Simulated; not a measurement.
# InHg: stress in a strained cell, part 2 of 2

InHg is deformed so: equal xy, yz and zx engineering shear strains of -2 %. What stress and forces result, by LAPW, PAW and all-electron datasets made for the crystal?

DFT PBEsol; a database cell (COD). «Crystal datasets» are all-electron PAW datasets made for this crystal.

## (5) All-electron PAW on datasets made for the crystal

The input, input.yaml:

```yaml
crystal:
  lattice:
    - [1.7317967864, 0.9693951723, 4.3611584994]
    - [-1.8402063562, 1.0051152037, 4.3968785308]
    - [-0.0232703302, -2.106190276, 4.4099529698]
  atoms:
    - { symbol: In, position: [0.5, 0.5, 0.5] }
    - { symbol: Hg, position: [0.0, 0.0, 0.0] }
kpoints:
  mp_grid: { grid: [11, 11, 11] }
scf:
  occupations: { method: fermi_dirac, width: 0.05 }
hamiltonian:
  xc: pbesol
  pseudopotentials: { kind: all_electron, datasets: crystal }
output:
  forces: true
  stress: true
  eigenvalues: true
  efg: { contact_densities: true }
```

On the command line:

```
$ dft run input.yaml --threads 1 --pin off --max-ram 3072MiB --backend cpu --events-out ev --progress --plain --runs-dir out
```

What it wrote:

```text
hamiltonian.pseudopotentials.datasets: crystal makes datasets for this crystal and solves the spheres of its atoms anew in each pass: cutoff 260.0 eV, the density's 1040.0 eV; for an error of 0.50 meV an atom under PBE, 1.0 meV for the cell; an energy difference from a run of another recipe may be off by several times the error for the cell, under r2SCAN by more, where some 0.1 meV an atom stays at smaller errors; In in spheres of 1.376 Å, 13 of its electrons in bands; Hg in spheres of 1.376 Å, 12 of its electrons in bands
In, Hg: output.efg is read without spin–orbit coupling, which moves field gradients at and beside such atoms by some per cent and up to a factor of two; PAW files take it under magnetization.noncollinear and magnetization.spin_orbit
Engine: dft
Pseudopotentials: kind: all_electron
Pseudopotential: In, paw, valence charge 13, recommended cutoff 260 eV (normal), Koelling and Harmon's equation, gaussian nucleus
Pseudopotential: Hg, paw, valence charge 12, recommended cutoff 260 eV (normal), Koelling and Harmon's equation, gaussian nucleus
Functional definition: PBEsol
  exchange = pbesol_x
  correlation = pbesol_c
Crystal: 2 atoms, lattice volume = 48.487 Å³
Basis set: ecut = 260 eV, 467 PW (Γ), exchange–correlation on 54×54×54 points (8 copies of the dense FFT grid, shifted against one another)
Bands: 17, of which v1, the nominal top of the filled ones, is band 13 counted from 1 (12 counted from 0)
Symmetry: 2 space group operations
Space group: P-1 (ITA 2), of the structure as read, at distance tolerance 3.6e-5 Å
k-points: 666 of 1331
Non-local potential: In, projectors of the file, l = 0: 1, l = 1: 1, l = 2: 2
Non-local potential: Hg, projectors of the file, l = 0: 1, l = 1: 1, l = 2: 2
PAW form: soft (Blöchl's): semilocal exchange-correlation on the pseudo side does not see the compensation charge
PAW one-centre angular grid: In, 590 points (default); XC on its mesh's 1869 points in the sphere
PAW one-centre angular grid: Hg, 590 points (default); XC on its mesh's 1813 points in the sphere
Initial density: superposition of atomic densities (neutral atoms: chi_scale 0, normalization atom)
Initial wavefunctions: pseudopotential atomic-orbital guess
Functional: x = pbesol(κ = 0.804, μ = 0.12345679012345678), c = pbesol(β = 0.046)
iter 1 solved again at ethr=3.34e-3 eV; its pass at ethr=1.00e-1 eV (dr2=8.34e-1 eV) is discarded
SCF iter   1: F=—  HF=-693658.294411 eV  |F-HF|=—  |Δ(HF+E_count)|=         —  Δρ=3.38e-2  dr2=7.95e-1  ethr=3.34e-3  ⟨swp⟩=3.1  Hψ=61247  notcnv=0
preconditioner: auto → Kerker (q_TF=auto, 2.443 Å⁻¹)  [metal: Δε(μ)=0.006 eV  Ē_g=13.948 eV  σ=0.050 eV  W_gap=0.03  n_scr=14 (ndim 8)  ℏωp=26.7 eV  f_vac=0.000  D(μ)=0.86/eV (n_scr^D=2)]
SCF iter   2: F=—  HF=-693658.152202 eV  |F-HF|=—  |Δ(HF+E_count)|=   1.42e-1  Δρ=1.94e-2  dr2=2.76e-1  ethr=3.18e-3  ⟨swp⟩=2.0  Hψ=22647  notcnv=0
iter 3 solved again at ethr=2.82e-5 eV; its pass at ethr=1.10e-3 eV (dr2=7.04e-3 eV) is discarded
SCF iter   3: F=—  HF=-693658.046110 eV  |F-HF|=—  |Δ(HF+E_count)|=   1.06e-1  Δρ=3.96e-3  dr2=6.98e-3  ethr=2.82e-5  ⟨swp⟩=2.0  Hψ=51837  notcnv=0  defer=4
SCF iter   4: F=—  HF=-693658.056602 eV  |F-HF|=—  |Δ(HF+E_count)|=   1.05e-2  Δρ=2.57e-3  dr2=2.37e-3  ethr=2.79e-5  ⟨swp⟩=3.0  Hψ=27004  notcnv=0  defer=3
SCF iter   5: F=—  HF=-693658.058611 eV  |F-HF|=—  |Δ(HF+E_count)|=   2.01e-3  Δρ=5.94e-4  dr2=2.80e-4  ethr=9.47e-6  ⟨swp⟩=3.0  Hψ=22298  notcnv=0  defer=3
SCF iter   6: F=—  HF=-693658.058661 eV  |F-HF|=—  |Δ(HF+E_count)|=   4.97e-5  Δρ=1.66e-4  dr2=2.07e-5  ethr=1.12e-6  ⟨swp⟩=3.0  Hψ=28711  notcnv=0  defer=6
SCF iter   7: F=—  HF=-693658.058662 eV  |F-HF|=—  |Δ(HF+E_count)|=   1.65e-6  Δρ=4.83e-5  dr2=1.60e-6  ethr=8.30e-8  ⟨swp⟩=3.0  Hψ=21192  notcnv=0  defer=1
SCF iter   8: F=—  HF=-693658.058661 eV  |F-HF|=—  |Δ(HF+E_count)|=   1.10e-6  Δρ=2.14e-5  dr2=3.54e-7  ethr=6.41e-9  ⟨swp⟩=3.0  Hψ=25206  notcnv=0
SCF iter   9: F=-693658.058661 eV  HF=-693658.058661 eV  |F-HF|=1.94e-8  |Δ(HF+E_count)|=   4.90e-8  Δρ=7.83e-6  dr2=4.05e-8  ethr=1.42e-9  ⟨swp⟩=3.0  Hψ=23472  notcnv=0
SCF 1 converged in 9 iterations: F = -693658.058662 eV  dr2 = 4.05e-8
  Residual-converged pass: ⟨swp⟩=3.0  Hψ=23995  notcnv=0  max |occ|·‖R‖ = 5.2e-6 eV (tolerance 5.3e-6 eV)  dr2=3.95e-8  dr2_onsite=1.08e-8  max |Δocc| = 2.5e-9
SCF converged after 9 iterations
Free energy (F): -693658.058662 eV
Harris-Foulkes:  -693658.058662 eV  (|F-HF|=1.94e-8)
Internal energy: -693658.051379 eV  (E = F + TS)
E sigma→0 (E₀):  -693658.055020 eV
Entropy (-TS):   -0.007283 eV (-3.642 meV/atom)
Past the cutoff: the bands carry plane waves up to 1.75 times it, of which those up to 1.5 times it add -0.000305 eV an atom, each by itself; the spheres take 0.000559 eV an atom off the energy for waves past 1.75 times it
By the cutoff:   a pressure is off by up to 0.008 GPa (1.2 times the spheres' own share and the shells' term, over an atom's volume, and 0.004 GPa: a bound that held against runs at twice the plane waves)
Past the cutoffs: a stress includes 0.0003 GPa for waves and charges beyond them, in addition to the slope of what the spheres take
In the spheres:  the bands' charges fall short by 4.6e-6 e at most (sound up to 1e-3)
Fermi energy:    16.093879 eV
--- Per-component energies (eV) ---
  The terms above E_closure are by the made datasets' own strengths, without shells solved beside the bands.
--- Forces (eV/Å), atoms counted from 1 ---
  atom   1  In     0.00000000     0.00000000     0.00000000
  atom   2  Hg     0.00000000     0.00000000     0.00000000
  max |Σ_I F_I| component: 0.00e0 eV/Å
--- Stress (GPa, compression-positive) ---
        0.357701      -0.046524       0.036698
       -0.046524       0.761403       0.265639
        0.036698       0.265639       0.426549
  P = ⅓ Tr σ = 0.5152 GPa (5.152 kbar)
--- PAW observables at the nuclei: V_zz in 10²¹ V/m², potentials from the cell's mean, atoms counted from 1 ---
  atom   1  In V_zz =    -6.426227   η = 0.2241   by run symmetry: allowed
            electrostatic potential = -7940.855245 V   contact ρ = 1131343.697509 e/Å³
  atom   2  Hg V_zz =   -16.041992   η = 0.1202   by run symmetry: allowed
            electrostatic potential = -16790.489590 V   contact ρ = 14102920.283681 e/Å³
--- Band table (eV; the first three rows and the last of 666) ---
  k-point 0: bands = ["1.4811", "1.4924", "1.5126", "1.5860", "1.5989", "6.3522", "8.5741", "8.8965", "8.9545", "9.1415", "9.1564", "14.9974", "16.5535", "22.3665", "22.8168"]
  k-point 1: bands = ["1.4871", "1.4989", "1.5218", "1.5813", "1.5978", "6.4986", "8.6117", "8.8917", "8.9739", "9.0855", "9.1307", "15.0720", "16.7494", "21.4098", "22.5041"]
  k-point 2: bands = ["1.4796", "1.5303", "1.5529", "1.5661", "1.6008", "6.9267", "8.6679", "8.8734", "8.9529", "9.0585", "9.0939", "15.2063", "17.3034", "19.4763", "22.0956"]
  k-point 665: bands = ["1.4445", "1.5111", "1.5754", "1.6356", "1.7017", "8.3362", "8.4572", "8.8462", "8.8767", "9.4724", "11.0081", "12.2275", "16.1630", "19.6785", "20.8643"]
```

Run time: 91 s. Hardware: 1 thread of Arm Neoverse V2, shared host; peak memory 1.5 GiB.

Read from it: pressure 0.52 GPa; no gap; Vzz In1 -6.43 (η = 0.22), Hg2 -16.04 (η = 0.12) (10²¹ V/m²).

## (6) Side by side

Stress (GPa, compression positive):

| method | xx | yy | zz | yz | xz | xy |
| --- | --- | --- | --- | --- | --- | --- |
| LAPW | 0.36 | 0.76 | 0.43 | 0.27 | 0.04 | -0.05 |
| PAW | 0.35 | 0.76 | 0.41 | 0.27 | 0.04 | -0.05 |
| crystal datasets | 0.36 | 0.76 | 0.43 | 0.27 | 0.04 | -0.05 |

```
          method  pressure (GPa)  Vzz In1 (10²¹ V/m²)  Vzz Hg2 (10²¹ V/m²)  SCF cycles, all passes
            LAPW            0.52                    –                    –                       8
             PAW            0.51                -6.39               -16.17                       7
crystal datasets            0.52                -6.43               -16.04                       9
```

## (7) Results

The summary covers parts 1 to 2.

| quantity | value |
| --- | --- |
| pressure | LAPW 0.52, PAW 0.51, crystal datasets 0.52 GPa |
| largest shear or deviatoric stress (LAPW) | 0.27 GPa |

In words: The largest part of the stress beyond the pressure is 0.27 GPa in size, in the yz component; the atoms are carried along and not relaxed. No run of the undeformed cell stands beside it, so the pressure holds what the given cell had before the change. Crystal datasets: stress within 0.01 GPa of LAPW. Spin-orbit coupling is left out, though the cell holds Hg; in elements this heavy it can shift bands and gaps by tenths of an eV.
